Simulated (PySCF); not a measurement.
# From one method to the next for RaS, part 3 of 3

PySCF 2.14.0; each run moves one setting of the base script, with the edits that it forces.

**6. R2scan (UKS)**

Edit 4 changes functional: none (Hartree–Fock) → r2scan; SCF type: UHF → UKS; step after the SCF: tda → analyze.

input.py

```python
from pyscf import gto, dft

mol = gto.M(
    atom='Ra 0 0 0; S 0 0 2.655',
    basis='jorge-dzp-dkh',
    charge=0,
    spin=0,
    verbose=4,
)
mf = dft.UKS(mol, xc='r2scan')
mf = mf.sfx2c1e()
mf.kernel()
mf.analyze()
print('orbital energies (hartree):', [e[max(0, n-3):n+3].round(4) for e, n in zip(mf.mo_energy, mol.nelec)])
```

The run is started by

```console
> OMP_NUM_THREADS=1 python input.py
```

What it wrote:

```text
PySCF version 2.14.0

[INPUT] verbose = 4
[INPUT] num. atoms = 2
[INPUT] num. electrons = 104
[INPUT] charge = 0
[INPUT] spin (= nelec alpha-beta = 2S) = 0
[INPUT] symmetry False subgroup None
[INPUT] Mole.unit = angstrom
[INPUT] Symbol           X                Y                Z      unit          X                Y                Z       unit  Magmom
[INPUT]  1 Ra     0.000000000000   0.000000000000   0.000000000000 AA    0.000000000000   0.000000000000   0.000000000000 Bohr   0.0
[INPUT]  2 S      0.000000000000   0.000000000000   2.655000000000 AA    0.000000000000   0.000000000000   5.017222860720 Bohr   0.0

nuclear repulsion = 280.633338220475
number of shells = 32
number of NR pGTOs = 187
number of NR cGTOs = 78
basis = jorge-dzp-dkh
ecp = {}

******** <class 'pyscf.x2c.sfx2c1e.sfX2C1eUKS'> ********
method = sfX2C1eUKS
initial guess = minao
damping factor = 0
level_shift factor = 0
DIIS = <class 'pyscf.scf.diis.CDIIS'>
diis_start_cycle = 1
diis_space = 8
diis_damp = 0
SCF conv_tol = 1e-09
SCF conv_tol_grad = None
SCF max_cycles = 50
direct_scf = True
direct_scf_tol = 1e-13
number electrons alpha = 52  beta = 52
XC library pyscf.dft.libxc version 7.0.0
    S. Lehtola, C. Steigemann, M. J.T. Oliveira, and M. A.L. Marques.,  SoftwareX 7, 1–5 (2018)
XC functionals = r2scan
    J. W. Furness, A. D. Kaplan, J. Ning, J. P. Perdew, and J. Sun.,  J. Phys. Chem. Lett. 11, 8208-8215 (2020)
    J. W. Furness, A. D. Kaplan, J. Ning, J. P. Perdew, and J. Sun.,  J. Phys. Chem. Lett. 11, 9248-9248 (2020)
    J. W. Furness, A. D. Kaplan, J. Ning, J. P. Perdew, and J. Sun.,  J. Phys. Chem. Lett. 11, 8208-8215 (2020)
    J. W. Furness, A. D. Kaplan, J. Ning, J. P. Perdew, and J. Sun.,  J. Phys. Chem. Lett. 11, 9248-9248 (2020)
radial grids:
    Treutler-Ahlrichs [JCP 102, 346 (1995); DOI:10.1063/1.469408] (M4) radial grids

becke partition: Becke, JCP 88, 2547 (1988); DOI:10.1063/1.454033
pruning grids: <function nwchem_prune>
grids dens level: 3
symmetrized grids: False
atomic radii adjust function: <function treutler_atomic_radii_adjust>
small_rho_cutoff = 0

******** <class 'pyscf.x2c.sfx2c1e.SpinFreeX2CHelper'> ********
approx = 1e
xuncontract = 1
Set gradient conv threshold to 3.16228e-05
tot grids = 43864
init E= -25361.8085697839
[... the frontier-level lines of each cycle are left out ...]
cycle= 1 E= -25367.3801514926  delta_E= -5.57  |g|= 0.605  |ddm|= 3.37
cycle= 2 E= -25364.4120899369  delta_E= 2.97  |g|= 1.59  |ddm|= 4.29
cycle= 3 E= -25367.5391234955  delta_E= -3.13  |g|= 0.221  |ddm|= 4.28
cycle= 4 E= -25367.5577783901  delta_E= -0.0187  |g|= 0.201  |ddm|= 1.59
cycle= 5 E= -25367.5891633649  delta_E= -0.0314  |g|= 0.0529  |ddm|= 0.417
cycle= 6 E= -25367.5917327186  delta_E= -0.00257  |g|= 0.014  |ddm|= 0.197
cycle= 7 E= -25367.591900154  delta_E= -0.000167  |g|= 0.00158  |ddm|= 0.0382
cycle= 8 E= -25367.5919022598  delta_E= -2.11e-06  |g|= 0.000169  |ddm|= 0.00395
cycle= 9 E= -25367.591902291  delta_E= -3.13e-08  |g|= 1.67e-05  |ddm|= 0.000736
cycle= 10 E= -25367.5919022918  delta_E= -7.31e-10  |g|= 8.93e-06  |ddm|= 0.000172
Extra cycle  E= -25367.5919022918  delta_E= -1.46e-11  |g|= 1.96e-05  |ddm|= 0.000158
converged SCF energy = -25367.5919022918  <S^2> = 1.4396349e-08  2S+1 = 1
**** SCF Summaries ****
Total Energy =                      -25367.591902291784209
Nuclear Repulsion Energy =             280.633338220474627
One-electron Energy =               -35053.261670781808789
Two-electron Energy =                 9405.036430269548873
Two-electron Coulomb Energy =         9877.790036454709480
DFT Exchange-Correlation Energy =     -472.753606185159867
**** MO energy ****
                             alpha | beta                alpha | beta
MO #1   energy= -3818.9428084657   | -3818.94280847619  occ= 1 | 1
MO #2   energy= -702.684948409522  | -702.684948398108  occ= 1 | 1
MO #3   energy= -596.964619258105  | -596.964619281857  occ= 1 | 1
MO #4   energy= -596.964355099899  | -596.964355100665  occ= 1 | 1
MO #5   energy= -596.964355099892  | -596.96435510066   occ= 1 | 1
MO #6   energy= -175.179840045441  | -175.179840047423  occ= 1 | 1
MO #7   energy= -144.733464965383  | -144.733464987416  occ= 1 | 1
MO #8   energy= -144.732441898624  | -144.732441897149  occ= 1 | 1
MO #9   energy= -144.732441898603  | -144.732441897128  occ= 1 | 1
MO #10  energy= -115.339119690644  | -115.339119717226  occ= 1 | 1
MO #11  energy= -115.338937717141  | -115.338937722158  occ= 1 | 1
MO #12  energy= -115.338937717122  | -115.338937722139  occ= 1 | 1
MO #13  energy= -115.338567345925  | -115.338567337965  occ= 1 | 1
MO #14  energy= -115.338567345823  | -115.338567337863  occ= 1 | 1
MO #15  energy= -88.6426328610964  | -88.642634099107   occ= 1 | 1
MO #16  energy= -43.2907578088129  | -43.2907578175391  occ= 1 | 1
MO #17  energy= -33.1861886126027  | -33.1861886537866  occ= 1 | 1
MO #18  energy= -33.1857504295627  | -33.1857504211072  occ= 1 | 1
MO #19  energy= -33.1857504295238  | -33.1857504210684  occ= 1 | 1
MO #20  energy= -21.7633363062231  | -21.7633363465139  occ= 1 | 1
MO #21  energy= -21.7628879738666  | -21.7628879871749  occ= 1 | 1
MO #22  energy= -21.7628879738391  | -21.7628879871469  occ= 1 | 1
MO #23  energy= -21.7627068016134  | -21.7627067853631  occ= 1 | 1
MO #24  energy= -21.7627067326822  | -21.7627067164324  occ= 1 | 1
MO #25  energy= -10.2289287022774  | -10.2289287521873  occ= 1 | 1
MO #26  energy= -10.2289191966873  | -10.2289192333757  occ= 1 | 1
MO #27  energy= -10.2289191966599  | -10.2289192333476  occ= 1 | 1
MO #28  energy= -10.2289068594343  | -10.2289068380013  occ= 1 | 1
MO #29  energy= -10.2289068594125  | -10.2289068379797  occ= 1 | 1
MO #30  energy= -10.2289044579828  | -10.2289044629591  occ= 1 | 1
MO #31  energy= -10.2289039527815  | -10.2289039577574  occ= 1 | 1
MO #32  energy= -8.83460308230426  | -8.83460305186235  occ= 1 | 1
MO #33  energy= -7.71793077898017  | -7.7179315165288   occ= 1 | 1
MO #34  energy= -6.06330003127031  | -6.06329999125256  occ= 1 | 1
MO #35  energy= -6.0633000310866   | -6.06329999106876  occ= 1 | 1
MO #36  energy= -6.05934033983468  | -6.05934039894445  occ= 1 | 1
MO #37  energy= -5.61502706204183  | -5.6150291925535   occ= 1 | 1
MO #38  energy= -5.61385816598939  | -5.61385921572224  occ= 1 | 1
MO #39  energy= -5.61385816596922  | -5.61385921570207  occ= 1 | 1
MO #40  energy= -2.5421619707743   | -2.54216187455706  occ= 1 | 1
MO #41  energy= -2.54216119767235  | -2.54216110146513  occ= 1 | 1
MO #42  energy= -2.53770554331738  | -2.5377054895778   occ= 1 | 1
MO #43  energy= -2.53770554330962  | -2.53770548956977  occ= 1 | 1
MO #44  energy= -2.53660011944592  | -2.5366001528248   occ= 1 | 1
MO #45  energy= -1.19310909467498  | -1.19310918365604  occ= 1 | 1
MO #46  energy= -0.631979492329761 | -0.631979016721197 occ= 1 | 1
MO #47  energy= -0.631979492306192 | -0.631979016697632 occ= 1 | 1
MO #48  energy= -0.629779144692696 | -0.62977890277412  occ= 1 | 1
MO #49  energy= -0.451763834205824 | -0.45177017279914  occ= 1 | 1
MO #50  energy= -0.109924833708634 | -0.109929406866627 occ= 1 | 1
MO #51  energy= -0.107978462763326 | -0.107980857760065 occ= 1 | 1
MO #52  energy= -0.107978462735353 | -0.107980857732015 occ= 1 | 1
MO #53  energy= -0.0593718830686996 | -0.0593660218233456 occ= 0 | 0
MO #54  energy= 0.0441603297167075 | 0.0441639420423126 occ= 0 | 0
MO #55  energy= 0.0441605796509833 | 0.0441641920494358 occ= 0 | 0
MO #56  energy= 0.0723415394204392 | 0.0723476622750118 occ= 0 | 0
MO #57  energy= 0.0723415394277954 | 0.0723476622824217 occ= 0 | 0
MO #58  energy= 0.0998849581477721 | 0.0998888252522931 occ= 0 | 0
MO #59  energy= 0.356590278069234  | 0.356593967797627  occ= 0 | 0
MO #60  energy= 0.430206695514521  | 0.430210810861305  occ= 0 | 0
MO #61  energy= 0.43020669554926   | 0.430210810895944  occ= 0 | 0
MO #62  energy= 0.499023062281285  | 0.49901772680235   occ= 0 | 0
MO #63  energy= 0.549289145557571  | 0.549285514978122  occ= 0 | 0
MO #64  energy= 0.549289145574256  | 0.549285514994769  occ= 0 | 0
MO #65  energy= 0.565159614308726  | 0.565156574171375  occ= 0 | 0
MO #66  energy= 0.638687367389442  | 0.638683538790392  occ= 0 | 0
MO #67  energy= 0.738931407206071  | 0.738926061991756  occ= 0 | 0
MO #68  energy= 0.738945687982321  | 0.738940339130697  occ= 0 | 0
MO #69  energy= 0.779909056672474  | 0.779901137403741  occ= 0 | 0
MO #70  energy= 0.779909056677812  | 0.779901137408657  occ= 0 | 0
MO #71  energy= 1.09318458139306   | 1.09318019440797   occ= 0 | 0
MO #72  energy= 2.95982754313345   | 2.95982389133522   occ= 0 | 0
MO #73  energy= 2.95982754313988   | 2.9598238913429    occ= 0 | 0
MO #74  energy= 2.98293161231206   | 2.98292472819985   occ= 0 | 0
MO #75  energy= 22.9121356345649   | 22.9121334452743   occ= 0 | 0
MO #76  energy= 146.870291501266   | 146.870290927565   occ= 0 | 0
MO #77  energy= 733.306735982827   | 733.306736120639   occ= 0 | 0
MO #78  energy= 3247.96333284101   | 3247.96333285276   occ= 0 | 0

To work with the spin densities directly, `use mulliken_meta_spin()` only printing them here.

 ** Mulliken spin pop alpha/beta on meta-lowdin orthogonal AOs **
 ** Mulliken Spin Density (per AO)  **
spin_pop of  0 Ra 1s       -0.00000
spin_pop of  0 Ra 2s       -0.00000
spin_pop of  0 Ra 3s       -0.00000
spin_pop of  0 Ra 4s       -0.00000
spin_pop of  0 Ra 5s       -0.00000
spin_pop of  0 Ra 6s        0.00000
spin_pop of  0 Ra 7s        0.00007
spin_pop of  0 Ra 8s       -0.00000
spin_pop of  0 Ra 9s       -0.00000
spin_pop of  0 Ra 2px      -0.00000
spin_pop of  0 Ra 2py      -0.00000
spin_pop of  0 Ra 2pz      -0.00000
spin_pop of  0 Ra 3px      -0.00000
spin_pop of  0 Ra 3py      -0.00000
spin_pop of  0 Ra 3pz      -0.00000
spin_pop of  0 Ra 4px      -0.00000
spin_pop of  0 Ra 4py      -0.00000
spin_pop of  0 Ra 4pz      -0.00000
spin_pop of  0 Ra 5px      -0.00000
spin_pop of  0 Ra 5py      -0.00000
spin_pop of  0 Ra 5pz      -0.00000
spin_pop of  0 Ra 6px      -0.00000
spin_pop of  0 Ra 6py      -0.00000
spin_pop of  0 Ra 6pz      -0.00000
spin_pop of  0 Ra 7px      -0.00000
spin_pop of  0 Ra 7py      -0.00000
spin_pop of  0 Ra 7pz       0.00000
spin_pop of  0 Ra 3dxy      0.00000
spin_pop of  0 Ra 3dyz      0.00000
spin_pop of  0 Ra 3dz^2    -0.00000
spin_pop of  0 Ra 3dxz      0.00000
spin_pop of  0 Ra 3dx2-y2    0.00000
spin_pop of  0 Ra 4dxy     -0.00000
spin_pop of  0 Ra 4dyz     -0.00000
spin_pop of  0 Ra 4dz^2    -0.00000
spin_pop of  0 Ra 4dxz     -0.00000
spin_pop of  0 Ra 4dx2-y2   -0.00000
spin_pop of  0 Ra 5dxy     -0.00000
spin_pop of  0 Ra 5dyz     -0.00000
spin_pop of  0 Ra 5dz^2    -0.00000
spin_pop of  0 Ra 5dxz     -0.00000
spin_pop of  0 Ra 5dx2-y2   -0.00000
spin_pop of  0 Ra 6dxy      0.00000
spin_pop of  0 Ra 6dyz      0.00001
spin_pop of  0 Ra 6dz^2     0.00000
spin_pop of  0 Ra 6dxz      0.00001
spin_pop of  0 Ra 6dx2-y2    0.00000
spin_pop of  0 Ra 4f-3     -0.00000
spin_pop of  0 Ra 4f-2     -0.00000
spin_pop of  0 Ra 4f-1     -0.00000
spin_pop of  0 Ra 4f+0     -0.00000
spin_pop of  0 Ra 4f+1     -0.00000
spin_pop of  0 Ra 4f+2     -0.00000
spin_pop of  0 Ra 4f+3      0.00000
spin_pop of  1 S 1s        0.00000
spin_pop of  1 S 2s       -0.00000
spin_pop of  1 S 3s        0.00000
spin_pop of  1 S 4s        0.00000
spin_pop of  1 S 5s        0.00000
spin_pop of  1 S 6s        0.00000
spin_pop of  1 S 7s       -0.00000
spin_pop of  1 S 2px      -0.00000
spin_pop of  1 S 2py      -0.00000
spin_pop of  1 S 2pz      -0.00000
spin_pop of  1 S 3px      -0.00001
spin_pop of  1 S 3py      -0.00001
spin_pop of  1 S 3pz      -0.00007
spin_pop of  1 S 4px       0.00000
spin_pop of  1 S 4py       0.00000
spin_pop of  1 S 4pz       0.00000
spin_pop of  1 S 5px       0.00000
spin_pop of  1 S 5py       0.00000
spin_pop of  1 S 5pz      -0.00000
spin_pop of  1 S 3dxy     -0.00000
spin_pop of  1 S 3dyz      0.00000
spin_pop of  1 S 3dz^2    -0.00000
spin_pop of  1 S 3dxz      0.00000
spin_pop of  1 S 3dx2-y2   -0.00000
 ** Mulliken Spin Density (per atom)  **
spin density of  0 Ra =      0.00009
spin density of  1 S =     -0.00009
 ** Mulliken pop alpha/beta on meta-lowdin orthogonal AOs **
 ** Mulliken pop       alpha | beta **
pop of  0 Ra 1s        1.00000 | 1.00000
pop of  0 Ra 2s        0.99996 | 0.99996
pop of  0 Ra 3s        0.99998 | 0.99998
pop of  0 Ra 4s        0.99999 | 0.99999
pop of  0 Ra 5s        0.99962 | 0.99962
pop of  0 Ra 6s        0.99905 | 0.99905
pop of  0 Ra 7s        0.14296 | 0.14289
pop of  0 Ra 8s        0.00040 | 0.00040
pop of  0 Ra 9s        0.00028 | 0.00028
pop of  0 Ra 2px       1.00000 | 1.00000
pop of  0 Ra 2py       1.00000 | 1.00000
pop of  0 Ra 2pz       1.00000 | 1.00000
pop of  0 Ra 3px       1.00000 | 1.00000
pop of  0 Ra 3py       1.00000 | 1.00000
pop of  0 Ra 3pz       1.00000 | 1.00000
pop of  0 Ra 4px       1.00000 | 1.00000
pop of  0 Ra 4py       1.00000 | 1.00000
pop of  0 Ra 4pz       0.99999 | 0.99999
pop of  0 Ra 5px       1.00000 | 1.00000
pop of  0 Ra 5py       1.00000 | 1.00000
pop of  0 Ra 5pz       0.99999 | 0.99999
pop of  0 Ra 6px       0.99917 | 0.99917
pop of  0 Ra 6py       0.99917 | 0.99917
pop of  0 Ra 6pz       0.99624 | 0.99624
pop of  0 Ra 7px       0.00026 | 0.00026
pop of  0 Ra 7py       0.00026 | 0.00026
pop of  0 Ra 7pz       0.00326 | 0.00326
pop of  0 Ra 3dxy      1.00000 | 1.00000
pop of  0 Ra 3dyz      1.00000 | 1.00000
pop of  0 Ra 3dz^2     1.00000 | 1.00000
pop of  0 Ra 3dxz      1.00000 | 1.00000
pop of  0 Ra 3dx2-y2    1.00000 | 1.00000
pop of  0 Ra 4dxy      1.00000 | 1.00000
pop of  0 Ra 4dyz      0.99999 | 0.99999
pop of  0 Ra 4dz^2     0.99998 | 0.99998
pop of  0 Ra 4dxz      0.99999 | 0.99999
pop of  0 Ra 4dx2-y2    1.00000 | 1.00000
pop of  0 Ra 5dxy      0.99997 | 0.99997
pop of  0 Ra 5dyz      0.99994 | 0.99994
pop of  0 Ra 5dz^2     0.99989 | 0.99989
pop of  0 Ra 5dxz      0.99994 | 0.99994
pop of  0 Ra 5dx2-y2    0.99997 | 0.99997
pop of  0 Ra 6dxy      0.00003 | 0.00003
pop of  0 Ra 6dyz      0.06440 | 0.06439
pop of  0 Ra 6dz^2     0.06076 | 0.06076
pop of  0 Ra 6dxz      0.06440 | 0.06439
pop of  0 Ra 6dx2-y2    0.00003 | 0.00003
pop of  0 Ra 4f-3      1.00000 | 1.00000
pop of  0 Ra 4f-2      1.00000 | 1.00000
pop of  0 Ra 4f-1      1.00000 | 1.00000
pop of  0 Ra 4f+0      1.00000 | 1.00000
pop of  0 Ra 4f+1      1.00000 | 1.00000
pop of  0 Ra 4f+2      1.00000 | 1.00000
pop of  0 Ra 4f+3      1.00000 | 1.00000
pop of  1 S 1s        1.00000 | 1.00000
pop of  1 S 2s        0.99996 | 0.99996
pop of  1 S 3s        0.97179 | 0.97179
pop of  1 S 4s        0.00095 | 0.00095
pop of  1 S 5s        0.00005 | 0.00005
pop of  1 S 6s        0.00018 | 0.00018
pop of  1 S 7s        0.00001 | 0.00001
pop of  1 S 2px       0.99997 | 0.99997
pop of  1 S 2py       0.99997 | 0.99997
pop of  1 S 2pz       0.99996 | 0.99996
pop of  1 S 3px       0.92335 | 0.92336
pop of  1 S 3py       0.92335 | 0.92336
pop of  1 S 3pz       0.81965 | 0.81973
pop of  1 S 4px       0.01002 | 0.01002
pop of  1 S 4py       0.01002 | 0.01002
pop of  1 S 4pz       0.00229 | 0.00229
pop of  1 S 5px       0.00038 | 0.00038
pop of  1 S 5py       0.00038 | 0.00038
pop of  1 S 5pz       0.00046 | 0.00046
pop of  1 S 3dxy      0.00000 | 0.00000
pop of  1 S 3dyz      0.00251 | 0.00251
pop of  1 S 3dz^2     0.00235 | 0.00235
pop of  1 S 3dxz      0.00251 | 0.00251
pop of  1 S 3dx2-y2    0.00000 | 0.00000
In total            52.00000 | 52.00000
 ** Mulliken atomic charges   ( Nelec_alpha | Nelec_beta ) **
charge of  0Ra =      1.34032  (    43.32989     43.32979 )
charge of  1S =     -1.34032  (     8.67011      8.67021 )
Dipole moment(X, Y, Z, Debye):  0.00000,  0.00000, -12.31503
orbital energies (hartree): [array([-0.1099, -0.108 , -0.108 , -0.0594,  0.0442,  0.0442]), array([-0.1099, -0.108 , -0.108 , -0.0594,  0.0442,  0.0442])]
```

Run time: 10 s. Hardware: 1 thread of Arm Neoverse V1, shared host; peak memory 0.31 GiB.

This run: E(SCF) = -25367.591902 Eh, 10 cycles, μ = 12.32 D.

**7. Comparison**

What follows sums up all 3 parts.

```csv
run,E(SCF) (hartree),from base (eV),cycles,gap (eV),SCF dipole (D),after the SCF
base,-25360.445915,0,14,5.69,14.91,lowest root found 1.19 eV
MP2,-25360.445915,0.0000,14,5.69,14.91,MP2 correlation -8.136 eV
olyp (UKS),-25375.623228,not comparable,12,0.62,10.92,n/a
bhandhlyp (UKS),-25367.343343,not comparable,14,3.21,13.11,n/a
r2scan (UKS),-25367.591902,not comparable,10,1.32,12.32,n/a
```

Wall time on 1 thread of Arm Neoverse V1, shared host, start-up included: base 9.4 s; MP2 3.8 s; olyp (UKS) 5 s; bhandhlyp (UKS) 6.2 s; r2scan (UKS) 10 s.

What this shows: The gap between the frontier levels is 0.6 eV with olyp (0 % exact exchange) and 3.2 eV with bhandhlyp (50 %): exact exchange opens it. A lower total energy from another functional means nothing by itself.
